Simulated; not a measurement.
# C10H10ClFTi: single points with varied inputs, part 2 of 2

Gaussian basis; the settings change from run to run.

## 7. B97/pcseg-2

Contents of in.yaml:

```yaml
crystal:
  periodic: [false, false, false]
  atoms:
    - {symbol: F, position_ang: [0.548347, -0.260241, -2.180979]}
    - {symbol: Ti, position_ang: [0.261757, -0.381512, -0.393640]}
    - {symbol: Cl, position_ang: [1.206097, -2.484290, -0.079911]}
    - {symbol: C, position_ang: [-1.936971, -0.583793, -1.359757]}
    - {symbol: C, position_ang: [-1.924902, 0.500258, -0.460019]}
    - {symbol: C, position_ang: [-1.742172, -0.023600, 0.845437]}
    - {symbol: C, position_ang: [-1.576395, -1.408109, 0.734732]}
    - {symbol: C, position_ang: [-1.694210, -1.754445, -0.636743]}
    - {symbol: C, position_ang: [0.652988, 1.745547, 0.571464]}
    - {symbol: C, position_ang: [1.506800, 1.648461, -0.539568]}
    - {symbol: C, position_ang: [2.435223, 0.620194, -0.289738]}
    - {symbol: C, position_ang: [2.171355, 0.098285, 0.990524]}
    - {symbol: C, position_ang: [1.062220, 0.776279, 1.521833]}
    - {symbol: H, position_ang: [-1.996641, -0.507491, -2.433717]}
    - {symbol: H, position_ang: [-2.065133, 1.538957, -0.717738]}
    - {symbol: H, position_ang: [-1.714248, 0.548857, 1.758879]}
    - {symbol: H, position_ang: [-1.357583, -2.092681, 1.539312]}
    - {symbol: H, position_ang: [-1.557934, -2.740963, -1.049157]}
    - {symbol: H, position_ang: [-0.165185, 2.439454, 0.684036]}
    - {symbol: H, position_ang: [1.413723, 2.203465, -1.460240]}
    - {symbol: H, position_ang: [3.171084, 0.247826, -0.985160]}
    - {symbol: H, position_ang: [2.689138, -0.724360, 1.454641]}
    - {symbol: H, position_ang: [0.612660, 0.593934, 2.485506]}
basis:
  gaussian: {orbitals: pcseg-2}
hamiltonian: {xc: {name: B97}}
output: {forces: true}
```

Command:

```
$ dft run in.yaml --threads 11 --pin off --events-out ev --progress --plain --max-ram 174080MiB --backend cuda --devices 0, --max-vram 75GiB
```

Output (excerpt; [...] marks lines left out):

```text
Functional definition: B97
  name "B97"
  cite "Becke, J. Chem. Phys. 107, 8554 (1997) doi:10.1063/1.475007"
[...]
      + integral(e_c_pw_opposite_spin*poly(b97_u_opposite, cos0, cos1, cos2))
3039 factors; their error is unknown
[...]
mean field -48889.32886305 eV, -1796.6496973397 hartree, gradient 4.7e-5 eV, S^2 0.000000; 0 other end points of the search recorded, 0 dependent functions left out
[...]
reference -48889.32890429 eV, -1796.6496988554 hartree; 59, 59 occupied and 501, 501 virtual orbitals, 3039 factors
Total energy: -48889.32890429 eV, -1796.6496988554 hartree
Atom 0 at     0.548347    -0.260241    -2.180979 Å, force     0.067931     0.004965    -0.363943 eV/Å
Atom 1 at     0.261757    -0.381512    -0.393640 Å, force     0.021616    -0.062151     0.049938 eV/Å
Atom 2 at     1.206097    -2.484290    -0.079911 Å, force     0.146061    -0.311933     0.010147 eV/Å
[...]
Atom 13 at    -1.996641    -0.507491    -2.433717 Å, force    -0.017781    -0.001893     0.002962 eV/Å
Atom 14 at    -2.065133     1.538957    -0.717738 Å, force    -0.017869    -0.002201    -0.000702 eV/Å
Atom 15 at    -1.714248     0.548857     1.758879 Å, force    -0.024789    -0.008400    -0.004047 eV/Å
Atom 16 at    -1.357583    -2.092681     1.539312 Å, force    -0.021518    -0.002250     0.001938 eV/Å
Atom 17 at    -1.557934    -2.740963    -1.049157 Å, force    -0.019386     0.001431     0.002944 eV/Å
Atom 18 at    -0.165185     2.439454     0.684036 Å, force     0.018769     0.011725     0.006412 eV/Å
Atom 19 at     1.413723     2.203465    -1.460240 Å, force     0.011156     0.010868     0.005043 eV/Å
Atom 20 at     3.171084     0.247826    -0.985160 Å, force     0.010511     0.010698     0.003545 eV/Å
Atom 21 at     2.689138    -0.724360     1.454641 Å, force     0.011604     0.024419     0.008832 eV/Å
Atom 22 at     0.612660     0.593934     2.485506 Å, force     0.016172     0.012221     0.008559 eV/Å
Dipole moment:    -0.407102     0.672430     0.422088 e Å
```

Wall time 4.8 s (1 × H100 with 11 threads of AMD EPYC 7R13, shared host); peak host memory 1.5 GiB.

Largest force 0.411 eV/Å, dipole 4.29 D.

## 8. PBE/6-31G*

This run has a grid of angular degree 11, D3(BJ) dispersion, high accuracy.

Edit in.yaml of step 7 so:

```diff
@@ -27,4 +27,5 @@
 basis:
-  gaussian: {orbitals: pcseg-2}
-hamiltonian: {xc: {name: B97}}
+  gaussian: {orbitals: "6-31G*", final_grid: {core_spheres: 5, valence_spheres: 4, degree: 11}}
+hamiltonian: {xc: {name: PBE}, dispersion: d3bj}
+accuracy: high
 output: {forces: true}
```

Command:

```
$ dft run in.yaml --threads 11 --pin off --events-out ev --progress --plain --max-ram 174080MiB --backend cpu
```

Output (excerpt; [...] marks lines left out):

```text
Functional definition: PBE
  name "PBE"
  cite "Perdew, Burke & Ernzerhof, Phys. Rev. Lett. 77, 3865 (1996) doi:10.1103/PhysRevLett.77.3865"
  parent pbe
[...]
5928 factors; integrals over basis functions are off by at most 2.9e-8 eV
[...]
mean field -48862.97231607 eV, -1795.6811121034 hartree, gradient 4.6e-8 eV, S^2 0.000000; 0 other end points of the search recorded, 0 dependent functions left out
[...]
reference -48862.97232594 eV, -1795.6811124662 hartree; 59, 59 occupied and 181, 181 virtual orbitals, 5928 factors
Total energy: -48863.88178812 eV, -1795.7145345848 hartree
Atom 0 at     0.548347    -0.260241    -2.180979 Å, force     0.030076    -0.083106     0.239199 eV/Å
Atom 1 at     0.261757    -0.381512    -0.393640 Å, force    -0.091646     0.062809    -0.516538 eV/Å
Atom 2 at     1.206097    -2.484290    -0.079911 Å, force     0.122188    -0.359326     0.025538 eV/Å
[...]
Atom 13 at    -1.996641    -0.507491    -2.433717 Å, force    -0.010874     0.099991    -0.372922 eV/Å
Atom 14 at    -2.065133     1.538957    -0.717738 Å, force    -0.037688     0.418108    -0.114545 eV/Å
Atom 15 at    -1.714248     0.548857     1.758879 Å, force     0.002571     0.087216     0.431977 eV/Å
Atom 16 at    -1.357583    -2.092681     1.539312 Å, force     0.163080    -0.179136     0.338926 eV/Å
Atom 17 at    -1.557934    -2.740963    -1.049157 Å, force     0.065222    -0.368477    -0.212946 eV/Å
Atom 18 at    -0.165185     2.439454     0.684036 Å, force    -0.284847     0.301202     0.028768 eV/Å
Atom 19 at     1.413723     2.203465    -1.460240 Å, force    -0.062276     0.258175    -0.277535 eV/Å
Atom 20 at     3.171084     0.247826    -0.985160 Å, force     0.363836    -0.071612    -0.222910 eV/Å
Atom 21 at     2.689138    -0.724360     1.454641 Å, force     0.162730    -0.336521     0.154586 eV/Å
Atom 22 at     0.612660     0.593934     2.485506 Å, force    -0.207887    -0.110372     0.325791 eV/Å
Dipole moment:    -0.398127     0.685482     0.357905 e Å
```

Wall time 12 s (11 threads of AMD EPYC 7R13, shared host); peak memory 2.1 GiB.

Largest force 0.598 eV/Å, dipole 4.18 D.

## 9. SPW92/ANO-RCC-VTZP

Options: atoms shaken by 0.08 Å.

Contents of in.yaml:

```yaml
crystal:
  periodic: [false, false, false]
  atoms:
    - {symbol: F, position_ang: [0.514807, -0.214649, -2.138169]}
    - {symbol: Ti, position_ang: [0.232051, -0.433203, -0.381936]}
    - {symbol: Cl, position_ang: [1.199836, -2.555429, 0.026415]}
    - {symbol: C, position_ang: [-1.917935, -0.682486, -1.361626]}
    - {symbol: C, position_ang: [-1.990575, 0.367757, -0.520030]}
    - {symbol: C, position_ang: [-1.804312, 0.077193, 0.844673]}
    - {symbol: C, position_ang: [-1.493322, -1.425629, 0.803885]}
    - {symbol: C, position_ang: [-1.692160, -1.700007, -0.587602]}
    - {symbol: C, position_ang: [0.678632, 1.699222, 0.530207]}
    - {symbol: C, position_ang: [1.386697, 1.638826, -0.545912]}
    - {symbol: C, position_ang: [2.491646, 0.584582, -0.353315]}
    - {symbol: C, position_ang: [2.222298, 0.087776, 0.884196]}
    - {symbol: C, position_ang: [1.136527, 0.684750, 1.577919]}
    - {symbol: H, position_ang: [-1.990683, -0.551377, -2.402007]}
    - {symbol: H, position_ang: [-2.147115, 1.503428, -0.790217]}
    - {symbol: H, position_ang: [-1.721041, 0.553633, 1.721267]}
    - {symbol: H, position_ang: [-1.421099, -2.120633, 1.553238]}
    - {symbol: H, position_ang: [-1.582958, -2.763900, -1.066421]}
    - {symbol: H, position_ang: [-0.162539, 2.351665, 0.574692]}
    - {symbol: H, position_ang: [1.391539, 2.219290, -1.424367]}
    - {symbol: H, position_ang: [3.216547, 0.413057, -0.905627]}
    - {symbol: H, position_ang: [2.600457, -0.717420, 1.427925]}
    - {symbol: H, position_ang: [0.559365, 0.692486, 2.586127]}
basis:
  gaussian: {orbitals: ANO-RCC-VTZP}
hamiltonian: {xc: {name: SPW92}}
output: {forces: true}
```

Command:

```
$ dft run in.yaml --threads 11 --pin off --events-out ev --progress --plain --max-ram 174080MiB --backend cuda --devices 0, --max-vram 75GiB
```

Output (excerpt; [...] marks lines left out):

```text
Functional definition: SPW92
  name "SPW92"
  cite "Dirac, Proc. Camb. Phil. Soc. 26, 376 (1930) doi:10.1017/S0305004100016108"
  cite "Slater, Phys. Rev. 81, 385 (1951) doi:10.1103/PhysRev.81.385"
  cite "Perdew & Wang, Phys. Rev. B 45, 13244 (1992) doi:10.1103/PhysRevB.45.13244"
[...]
3709 factors; their error is unknown
[...]
mean field -48848.76900440 eV, -1795.1591500270 hartree, gradient 1.0e-5 eV, S^2 0.000000; 0 other end points of the search recorded, 0 dependent functions left out
[...]
reference -48848.76908874 eV, -1795.1591531263 hartree; 59, 59 occupied and 504, 504 virtual orbitals, 3709 factors
Total energy: -48848.76908874 eV, -1795.1591531263 hartree
Relativity: scalar
Atom 0 at     0.514807    -0.214649    -2.138169 Å, force    -0.106998    -0.202659    -0.332924 eV/Å
Atom 1 at     0.232051    -0.433203    -0.381936 Å, force     0.875047    -0.004843     0.830276 eV/Å
[...]
Atom 13 at    -1.990683    -0.551377    -2.402007 Å, force    -0.032254    -0.363955    -1.393873 eV/Å
Atom 14 at    -2.147115     1.503428    -0.790217 Å, force     0.282556    -2.107406     0.063392 eV/Å
Atom 15 at    -1.721041     0.553633     1.721267 Å, force     0.053121     2.504212     2.921057 eV/Å
Atom 16 at    -1.421099    -2.120633     1.553238 Å, force     0.514024    -1.586532     1.932885 eV/Å
Atom 17 at    -1.582958    -2.763900    -1.066421 Å, force    -0.008561     1.673570     1.167053 eV/Å
Atom 18 at    -0.162539     2.351665     0.574692 Å, force    -0.796491     0.558457     0.565524 eV/Å
Atom 19 at     1.391539     2.219290    -1.424367 Å, force    -0.462989     0.739146    -1.112089 eV/Å
Atom 20 at     3.216547     0.413057    -0.905627 Å, force     6.591122    -1.943621    -5.547095 eV/Å
Atom 21 at     2.600457    -0.717420     1.427925 Å, force     1.571990    -1.582072     0.325333 eV/Å
Atom 22 at     0.559365     0.692486     2.586127 Å, force     1.521078    -0.722382    -1.622928 eV/Å
Dipole moment:    -0.449107     0.672877     0.304112 e Å
```

It took 12 s on 1 × H100 with 11 threads of AMD EPYC 7R13, shared host; peak host memory 2 GiB.

Largest force 11.202 eV/Å, dipole 4.15 D.

## 10. All runs side by side

```tsv
level	charge	multiplicity	geometry	functions	energy (eV)	time
HSE06/ANO-RCC-VTZP	0	3	relaxed	563	-49034.764	65 s
wPBEh/def2-SVP	0	1	relaxed	253	-48853.395	4.4 s
wPBEh/def2-SVP	0	1	shaken	253	-48840.329	7 s
SVWN5/def2-mTZVP	0	1	relaxed	294	-48688.516	2.9 s
PBEsol/6-31G	-1	2	shaken	161	-48748.295	9.5 s
B97/pcseg-2	0	1	relaxed	560	-48889.329	4.8 s
PBE/6-31G*	0	1	relaxed	240	-48863.882	12 s
SPW92/ANO-RCC-VTZP	0	1	shaken	563	-48848.769	12 s
```

## 11. Summary of results

This closing draws on all 2 parts.

```
                                         quantity                     value
                                             runs                         8
                                         quickest   SVWN5/def2-mTZVP, 2.9 s
                                          slowest  HSE06/ANO-RCC-VTZP, 65 s
spread of total energies, same state and geometry                  200.8 eV
                  dipole, same state and geometry            3.94 to 4.29 D
```

**Reading.** HSE06/ANO-RCC-VTZP took 23 times as long as SVWN5/def2-mTZVP. The jobs differ in tasks and options as well as level. The totals spread over 201 eV; they can't be compared across methods or bases. At the PBE0-D4/def2-TZVP geometry and in the same state, runs without warnings or point charges leave forces up to 0.60 eV/Å (PBE/6-31G*), against 13.8 eV/Å where the atoms were moved. At that geometry and state the dipole changes by 9 % between the lowest and highest value.
